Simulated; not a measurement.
# GaBr+ (doublet): correlated methods under varied settings at distance Ga1–Br2 = 4.237 Å

What do other methods and options give for GaBr+ (doublet) at this geometry, and how long do they take?

Computed with an electronic-structure code, Gaussian basis. Level: the settings change from run to run.

18 further runs of the same task are left out: 6 for a known fault of the program, 9 that didn't finish, 3 set aside as unsound or not needed.

**1. The system**

The geometry derives from a PBE0/def2-TZVP stationary point (not a proven minimum). One bond is set to the value named and the two fragments are kept rigid. No spin-orbit coupling is included. The filled d shell of Ga, Br may be among the frozen orbitals whatever the setting's name suggests; the logs give the count.

2 atoms, charge 1, spin multiplicity 2.

Atoms are counted from 1 here; the program's logs count them from 0.

No contacts short enough for the rule that draws bonds.

**2. CCSD on ROHF/6-31G***

Input file in.yaml:

```yaml
crystal:
  periodic: [false, false, false]
  atoms:
    - {symbol: Ga, position_ang: [0.000000, 0.000000, 0.000000]}
    - {symbol: Br, position_ang: [0.000000, 0.000000, 4.237000]}
basis:
  gaussian: {orbitals: "6-31G*"}
total_charge: 1
magnetization: {spin_polarized: false, initial_magnetization: 1}
correlation: {method: ccsd, electrons: outside_noble_gas}
```

On the command line:

```sh
$ dft run in.yaml --threads 1 --pin off --events-out ev --progress --plain --max-ram 2393MiB
```

Standard output, cut to the lines that bear on the results:

```text
Functional definition: HF
  name "HF"
  cite "Fock, Z. Phys. 61, 126 (1930) doi:10.1007/BF01340294"
  parent pbe
[...]
642 factors; integrals over basis functions are off by at most 2.8e-4 eV
[...]
mean field -122310.53161931 eV, -4494.8291319536 hartree, gradient 1.4e-6 eV, S^2 0.750000; 8 other end points of the search recorded, 0 dependent functions left out
[...]
determinant -122310.53161931 eV, -4494.8291319536 hartree, with singles and doubles -122314.52385752 eV, -4494.9758440019 hartree
determinant -122310.34234791 eV, -4494.8221763579 hartree, with singles and doubles -122314.33357264 eV, -4494.9688511616 hartree
determinant -122310.53161931 eV, -4494.8291319536 hartree, with singles and doubles -122314.52389886 eV, -4494.9758455211 hartree
determinant -122310.34234791 eV, -4494.8221763579 hartree, with singles and doubles -122314.33342686 eV, -4494.9688458043 hartree
28 core orbitals not correlated: weight in the atoms' cores, before any rotation towards them, 1.000 or more for the frozen orbitals, at most 0.000 for the correlated occupied ones
reference -122310.53161931 eV, -4494.8291319536 hartree; 5, 4 occupied and 37, 38 virtual orbitals, 642 factors
second order -3.24113173 eV of doubles, -0.06682347 eV of singles
cycle   1  -3.99228009 eV  change   -5.4e-7 eV  update   2.0e-6
Total energy: -122314.52389940 eV, -4494.9758455409 hartree
```

Wall time 20 s (1 thread of Arm Neoverse V1, shared host).

From the report: correlation -3.9923 eV; T1 0.011; largest double amplitude 0.10.

**3. CISD/cc-pVDZ**

Input file in.yaml:

```yaml
crystal:
  periodic: [false, false, false]
  atoms:
    - {symbol: Ga, position_ang: [0.000000, 0.000000, 0.000000]}
    - {symbol: Br, position_ang: [0.000000, 0.000000, 4.237000]}
basis:
  gaussian: {orbitals: cc-pVDZ, fitting: {mean_field: def2-universal-jkfit}}
total_charge: 1
magnetization: {spin_polarized: false, initial_magnetization: 1}
hamiltonian: {pseudopotentials: {relativity: scalar}}
correlation: {active_space: {ras: {orbitals: [4, 1, 21], electrons: 9, max_holes: 2, max_particles: 2}, fixed_orbitals: true}}
accuracy: high
```

Launched as before.

Standard output:

```text
Functional definition: HF
  name "HF"
  cite "Fock, Z. Phys. 61, 126 (1930) doi:10.1007/BF01340294"
  parent pbe
  exchange = exact_x
  correlation = 0
532 factors; integrals over basis functions are off by at most 5.8e-2 eV
mean field evaluation 1: about -123392.3170 eV, gradient 3.0e1 eV
mean field evaluation 2: about -123236.4467 eV, gradient 9.0e1 eV
mean field evaluation 4: about -123405.0645 eV, gradient 1.5e0 eV
mean field evaluation 8: about -123405.0754 eV, gradient 3.7e-4 eV
mean field evaluation 16: about -123404.8788 eV, gradient 3.1e-7 eV
mean field evaluation 32: about -123405.0714 eV, gradient 3.5e-1 eV
mean field evaluation 64: about -123405.0158 eV, gradient 3.8e0 eV
mean field -123405.07540905 eV, -4535.0528743183 hartree, gradient 2.5e-8 eV, S^2 0.750000; 8 other end points of the search recorded, 0 dependent functions left out
reference -123405.07540905 eV, -4535.0528743183 hartree; 33, 32 occupied and 21, 22 virtual orbitals, 532 factors
state -123408.80948422 eV, -4535.1900990495 hartree
Total energy: -123408.80948422 eV, -4535.1900990495 hartree
Relativity: scalar
```

It took 6 s on 1 thread of Arm Neoverse V1, shared host.

From the report: 5,126 determinants.

**4. CCSD/cc-pVTZ**

Input file in.yaml:

```yaml
crystal:
  periodic: [false, false, false]
  atoms:
    - {symbol: Ga, position_ang: [0.000000, 0.000000, 0.000000]}
    - {symbol: Br, position_ang: [0.000000, 0.000000, 4.237000]}
basis:
  gaussian: {orbitals: cc-pVTZ}
total_charge: 1
magnetization: {spin_polarized: true, initial_magnetization: 1}
hamiltonian: {xc: {name: r2SCAN}}
correlation: {method: ccsd, electrons: outside_noble_gas}
scf: {lower_state_search: off}
```

Launched as before.

Standard output, cut to the lines that bear on the results:

```text
Functional definition: r2SCAN
  name "r2SCAN"
  cite "Furness, Kaplan, Ning, Perdew & Sun, J. Phys. Chem. Lett. 11, 8208 (2020) doi:10.1021/acs.jpclett.0c02405"
  cite "Furness, Kaplan, Ning, Perdew & Sun, J. Phys. Chem. Lett. 11, 9248 (2020) doi:10.1021/acs.jpclett.0c03077"
  parent r2scan
[...]
562 factors; integrals over basis functions are off by at most 8.5e-4 eV
[...]
mean field -122417.06342560 eV, -4498.7441036250 hartree, gradient 2.3e-6 eV, S^2 0.754694; 0 other end points of the search recorded, 0 dependent functions left out
28 core orbitals not correlated: weight in the atoms' cores, before any rotation towards them, 1.000 or more for the frozen orbitals, at most 0.000 for the correlated occupied ones
reference -122328.43429152 eV, -4495.4870430226 hartree; 5, 4 occupied and 53, 54 virtual orbitals, 562 factors
second order -4.42421964 eV of doubles, -0.11822737 eV of singles
cycle   1  -5.10117285 eV  change   -5.6e-1 eV  update   6.1e-2
[...]
cycle  10  -5.33326322 eV  change    2.9e-6 eV  update   6.1e-6
Total energy: -122333.76755475 eV, -4495.6830368310 hartree
Checks for a lower state left out: stability, starts, cluster_reference, orbital_swaps, neighbouring_geometries, increment
```

Run time: 6.5 s. Hardware: 1 thread of Arm Neoverse V1, shared host.

From the report: ⟨S²⟩ of the determinant 0.755 (pure doublet: 0.75); correlation -5.3333 eV; T1 0.020; largest double amplitude 0.10. The orbitals are Kohn-Sham ones, so correlation energy and T1 don't compare with those on Hartree-Fock orbitals.

**5. CCSD(T) on ROHF/cc-pVTZ**

Input file in.yaml:

```yaml
crystal:
  periodic: [false, false, false]
  atoms:
    - {symbol: Ga, position_ang: [0.000000, 0.000000, 0.000000]}
    - {symbol: Br, position_ang: [0.000000, 0.000000, 4.237000]}
basis:
  gaussian: {orbitals: cc-pVTZ}
total_charge: 1
magnetization: {spin_polarized: false, initial_magnetization: 1}
correlation: {method: ccsd_t, electrons: outside_noble_gas}
accuracy: high
```

Same command.

Standard output, cut to the lines that bear on the results:

```text
Functional definition: HF
  name "HF"
  cite "Fock, Z. Phys. 61, 126 (1930) doi:10.1007/BF01340294"
  parent pbe
[...]
1021 factors; integrals over basis functions are off by at most 4.2e-9 eV
[...]
mean field -122328.85429116 eV, -4495.5024777245 hartree, gradient 5.8e-8 eV, S^2 0.750000; 8 other end points of the search recorded, 0 dependent functions left out
[...]
determinant -122328.85429116 eV, -4495.5024777245 hartree, with singles and doubles -122334.21492816 eV, -4495.6994775007 hartree
determinant -122328.67273366 eV, -4495.4958056096 hartree, with singles and doubles -122334.03616006 eV, -4495.6929078941 hartree
determinant -122328.85429116 eV, -4495.5024777245 hartree, with singles and doubles -122334.17175295 eV, -4495.6978908411 hartree
determinant -122328.67273366 eV, -4495.4958056096 hartree, with singles and doubles -122333.99455031 eV, -4495.6913787643 hartree
28 core orbitals not correlated: weight in the atoms' cores, before any rotation towards them, 1.000 or more for the frozen orbitals, at most 0.000 for the correlated occupied ones
reference -122328.85429116 eV, -4495.5024777245 hartree; 5, 4 occupied and 53, 54 virtual orbitals, 1021 factors
second order -4.42966649 eV of doubles, -0.08458887 eV of singles
cycle   1  -5.31746036 eV  change    1.4e-6 eV  update   4.5e-6
[...]
cycle  15  -5.31745914 eV  change   2.0e-11 eV  update  5.8e-10
perturbative correction -0.12977917 eV, -0.0047692966 hartree
Total energy: -122334.30152948 eV, -4495.7026600404 hartree
```

Wall time 45 s (1 thread of Arm Neoverse V1, shared host); peak memory 0.35 GiB.

From the report: correlation -5.4472 eV; T1 0.012; largest double amplitude 0.10.

**6. BCCD on UHF/cc-pVDZ**

Input file in.yaml:

```yaml
crystal:
  periodic: [false, false, false]
  atoms:
    - {symbol: Ga, position_ang: [0.000000, 0.000000, 0.000000]}
    - {symbol: Br, position_ang: [0.000000, 0.000000, 4.237000]}
basis:
  gaussian: {orbitals: cc-pVDZ, point_charges: [{charge: 1.00, position_ang: [3.448, -0.867, 0.743]}]}
total_charge: 1
magnetization: {spin_polarized: true, initial_magnetization: 1}
correlation: {method: bccd, electrons: valence, diis_vectors: 4}
scf: {lower_state_search: off}
```

The command is unchanged.

Standard output, cut to the lines that bear on the results:

```text
Functional definition: HF
  name "HF"
  cite "Fock, Z. Phys. 61, 126 (1930) doi:10.1007/BF01340294"
  parent pbe
[...]
636 factors; integrals over basis functions are off by at most 3.2e-4 eV
[...]
mean field -122321.31898573 eV, -4495.2255603576 hartree, gradient 3.0e-6 eV, S^2 0.755974; 0 other end points of the search recorded, 0 dependent functions left out
18 core orbitals not correlated: weight in the atoms' cores, before any rotation towards them, 1.000 or more for the frozen orbitals, at most 0.000 for the correlated occupied ones
reference -122321.31898573 eV, -4495.2255603576 hartree; 15, 14 occupied and 21, 22 virtual orbitals, 636 factors
second order -3.89038829 eV of doubles, -0.00000000 eV of singles
cycle   1  -4.38986080 eV  change   -5.0e-1 eV  update   6.4e-2
[...]
cycle  11  -4.61308051 eV  change   -9.1e-6 eV  update   7.7e-6
Total energy: -122325.93206624 eV, -4495.3950879396 hartree
Checks for a lower state left out: stability, starts, cluster_reference, orbital_swaps, neighbouring_geometries, increment
```

Wall time 4.7 s (1 thread of Arm Neoverse V1, shared host).

From the report: ⟨S²⟩ of the determinant 0.756 (pure doublet: 0.75); correlation -4.6131 eV; largest double amplitude 0.10.

**7. CCSD on ROHF/aug-cc-pVDZ**

Input file in.yaml:

```yaml
crystal:
  periodic: [false, false, false]
  atoms:
    - {symbol: Ga, position_ang: [0.000000, 0.000000, 0.000000]}
    - {symbol: Br, position_ang: [0.000000, 0.000000, 4.237000]}
basis:
  gaussian: {orbitals: aug-cc-pVDZ}
total_charge: 1
magnetization: {spin_polarized: false, initial_magnetization: 1}
correlation: {method: ccsd, electrons: outside_noble_gas, diis_vectors: 1}
output: {forces: true}
```

Same command.

Standard output, cut to the lines that bear on the results:

```text
Functional definition: HF
  name "HF"
  cite "Fock, Z. Phys. 61, 126 (1930) doi:10.1007/BF01340294"
  parent pbe
[...]
803 factors; integrals over basis functions are off by at most 3.0e-4 eV
[...]
mean field -122325.00310574 eV, -4495.3609492709 hartree, gradient 1.4e-6 eV, S^2 0.750000; 9 other end points of the search recorded, 0 dependent functions left out
[...]
determinant -122325.00310574 eV, -4495.3609492709 hartree, with singles and doubles -122329.19031509 eV, -4495.5148263763 hartree
determinant -122324.80992375 eV, -4495.3538499635 hartree, with singles and doubles -122328.99715519 eV, -4495.5077278808 hartree
determinant -122325.00310574 eV, -4495.3609492709 hartree, with singles and doubles -122329.19367284 eV, -4495.5149497713 hartree
determinant -122324.80992375 eV, -4495.3538499635 hartree, with singles and doubles -122328.99941692 eV, -4495.5078109981 hartree
28 core orbitals not correlated: weight in the atoms' cores, before any rotation towards them, 1.000 or more for the frozen orbitals, at most 0.000 for the correlated occupied ones
reference -122325.00310574 eV, -4495.3609492709 hartree; 5, 4 occupied and 39, 40 virtual orbitals, 803 factors
second order -3.39791394 eV of doubles, -0.06659897 eV of singles
cycle   1  -4.19056765 eV  change   -5.5e-7 eV  update   2.5e-6
[...]
cycle  11  -4.19056833 eV  change   -1.7e-8 eV  update   7.8e-8
[...]
Total energy: -122329.19367407 eV, -4495.5149498165 hartree
Atom 0 at     0.000000     0.000000     0.000000 Å, force    -0.000000    -0.000000     0.137217 eV/Å
Atom 1 at     0.000000     0.000000     4.237000 Å, force    -0.000000     0.000000    -0.137217 eV/Å
Dipole moment:    -0.000000    -0.000000    -2.010906 e Å
```

Wall time 32 s (1 thread of Arm Neoverse V1, shared host).

From the report: correlation -4.1906 eV; T1 0.012; largest double amplitude 0.10.

**8. BCCD(T) on ROHF/cc-pVDZ**

Input file in.yaml:

```yaml
crystal:
  periodic: [false, false, false]
  atoms:
    - {symbol: Ga, position_ang: [0.000000, 0.000000, 0.000000]}
    - {symbol: Br, position_ang: [0.000000, 0.000000, 4.237000]}
basis:
  gaussian: {orbitals: cc-pVDZ}
total_charge: 1
magnetization: {spin_polarized: false, initial_magnetization: 1}
correlation: {method: bccd_t, electrons: outside_noble_gas}
scf: {lower_state_search: light}
```

Same command.

Standard output, cut to the lines that bear on the results:

```text
Functional definition: HF
  name "HF"
  cite "Fock, Z. Phys. 61, 126 (1930) doi:10.1007/BF01340294"
  parent pbe
[...]
636 factors; integrals over basis functions are off by at most 3.2e-4 eV
[...]
mean field -122324.92781851 eV, -4495.3581825162 hartree, gradient 3.4e-6 eV, S^2 0.750000; 8 other end points of the search recorded, 0 dependent functions left out
[...]
determinant -122324.92781851 eV, -4495.3581825162 hartree, with singles and doubles -122328.92907237 eV, -4495.5052258834 hartree
determinant -122324.72989422 eV, -4495.3509089325 hartree, with singles and doubles -122328.73103154 eV, -4495.4979480169 hartree
determinant -122324.92781851 eV, -4495.3581825162 hartree, with singles and doubles -122328.92896620 eV, -4495.5052219818 hartree
determinant -122324.72989422 eV, -4495.3509089325 hartree, with singles and doubles -122328.73091853 eV, -4495.4979438642 hartree
[...]
28 core orbitals not correlated: weight in the atoms' cores, before any rotation towards them, 1.000 or more for the frozen orbitals, at most 0.000 for the correlated occupied ones
reference -122324.92781851 eV, -4495.3581825162 hartree; 5, 4 occupied and 21, 22 virtual orbitals, 636 factors
second order -3.22890819 eV of doubles, -0.06505350 eV of singles
cycle   1  -4.00259510 eV  change   -1.4e-3 eV  update   8.0e-4
[...]
cycle   6  -4.00216596 eV  change   -3.3e-6 eV  update   5.4e-6
perturbative correction -0.02741983 eV, -0.0010076602 hartree
Total energy: -122328.95740431 eV, -4495.5062670628 hartree
```

Run time: 13 s. Hardware: 1 thread of Arm Neoverse V1, shared host.

From the report: correlation -4.0296 eV; largest double amplitude 0.10.

**9. CCSD on ROHF/STO-3G**

Input file in.yaml:

```yaml
crystal:
  periodic: [false, false, false]
  atoms:
    - {symbol: Ga, position_ang: [0.000000, 0.000000, 0.000000]}
    - {symbol: Br, position_ang: [0.000000, 0.000000, 4.237000]}
basis:
  gaussian: {orbitals: STO-3G}
total_charge: 1
magnetization: {spin_polarized: false, initial_magnetization: 1}
correlation: {method: ccsd, electrons: valence}
output: {forces: true}
```

Same command.

Standard output, cut to the lines that bear on the results:

```text
Functional definition: HF
  name "HF"
  cite "Fock, Z. Phys. 61, 126 (1930) doi:10.1007/BF01340294"
  parent pbe
[...]
339 factors; integrals over basis functions are off by at most 3.3e-5 eV
[...]
mean field -120961.84003608 eV, -4445.2656304458 hartree, gradient 1.1e-9 eV, S^2 0.750000; 37 other end points of the search recorded, 0 dependent functions left out
[...]
determinant -120961.84003608 eV, -4445.2656304458 hartree, with singles and doubles -120962.53515312 eV, -4445.2911755258 hartree
determinant -120961.83912521 eV, -4445.2655969720 hartree, with singles and doubles -120962.53810294 eV, -4445.2912839299 hartree
determinant -120961.83650758 eV, -4445.2655007759 hartree, with singles and doubles -120962.54000674 eV, -4445.2913538931 hartree
determinant -120961.83553532 eV, -4445.2654650460 hartree, with singles and doubles -120962.54240467 eV, -4445.2914420157 hartree
[...]
determinant -120960.23595327 eV, -4445.2066814901 hartree, with singles and doubles -120965.15609937 eV, -4445.3874935240 hartree
unrestricted determinant -120964.43923104 eV, -4445.3611490990 hartree, S^2 1.7548
18 core orbitals not correlated: weight in the atoms' cores, before any rotation towards them, 0.999 or more for the frozen orbitals, at most 0.001 for the correlated occupied ones
reference -120960.23595327 eV, -4445.2066814901 hartree; 15, 14 occupied and 3, 4 virtual orbitals, 339 factors
second order -3.23318705 eV of doubles, -0.00067372 eV of singles
cycle   1  -4.92014887 eV  change   -2.8e-6 eV  update   2.6e-6
[...]
cycle  19  -4.92017594 eV  change   -2.2e-6 eV  update   1.1e-6
WARN: these amplitudes may be one of several solutions (largest doubles amplitude 0.21, level shift 9.19 eV)
[...]
Total energy: -120965.15612921 eV, -4445.3874946209 hartree
Atom 0 at     0.000000     0.000000     0.000000 Å, force    -0.000000    -0.000000     0.213366 eV/Å
Atom 1 at     0.000000     0.000000     4.237000 Å, force     0.000000     0.000000    -0.213366 eV/Å
Dipole moment:    -0.000000    -0.000000    -2.146368 e Å
```

Wall time 75 s (1 thread of Arm Neoverse V1, shared host).

From the report: correlation -4.9202 eV; T1 0.184; largest double amplitude 0.21. The report flags that the cluster equations may have other roots.

**10. All runs side by side**

Where basis and cores are those of an earlier UCCSDT(Q)/cc-pVTZ run (-122334.3227 eV), and the state is the same kind, the miss against it is given. † marks a result that the program doubts.

```
                                      level         correlated  functions   energy (eV)  from UCCSDT(Q) (meV)   time
                        CCSD on ROHF/6-31G*  outside noble gas         70  -122314.5239                         20 s
              CISD/cc-pVDZ (relativity set)  outside noble gas         54  -123408.8095                          6 s
          CCSD/cc-pVTZ (on r2SCAN orbitals)  outside noble gas         86  -122333.7676                 555.2  6.5 s
                    CCSD(T) on ROHF/cc-pVTZ  outside noble gas         86  -122334.3015                  21.2   45 s
BCCD on UHF/cc-pVDZ (beside a point charge)            valence         54  -122325.9321                        4.7 s
                   CCSD on ROHF/aug-cc-pVDZ  outside noble gas         72  -122329.1937                         32 s
                    BCCD(T) on ROHF/cc-pVDZ  outside noble gas         54  -122328.9574                         13 s
                      CCSD on ROHF/STO-3G †            valence         36  -120965.1561                         75 s
```

**11. Summary of results**

| quantity | value |
| --- | --- |
| runs | 8 |
| quickest | BCCD on UHF/cc-pVDZ (beside a point charge), 4.7 s |
| slowest | CCSD on ROHF/STO-3G †, 75 s |

Total energies in different bases, with other cores or another treatment of relativity can't be set against each other. CCSD on ROHF/STO-3G † took 16 times as long as BCCD on UHF/cc-pVDZ (beside a point charge); the jobs differ in more than the method. Among the correlated runs with a miss given, it spans +21 to +555 meV. Cores frozen from Kohn-Sham orbitals shift the total energy.
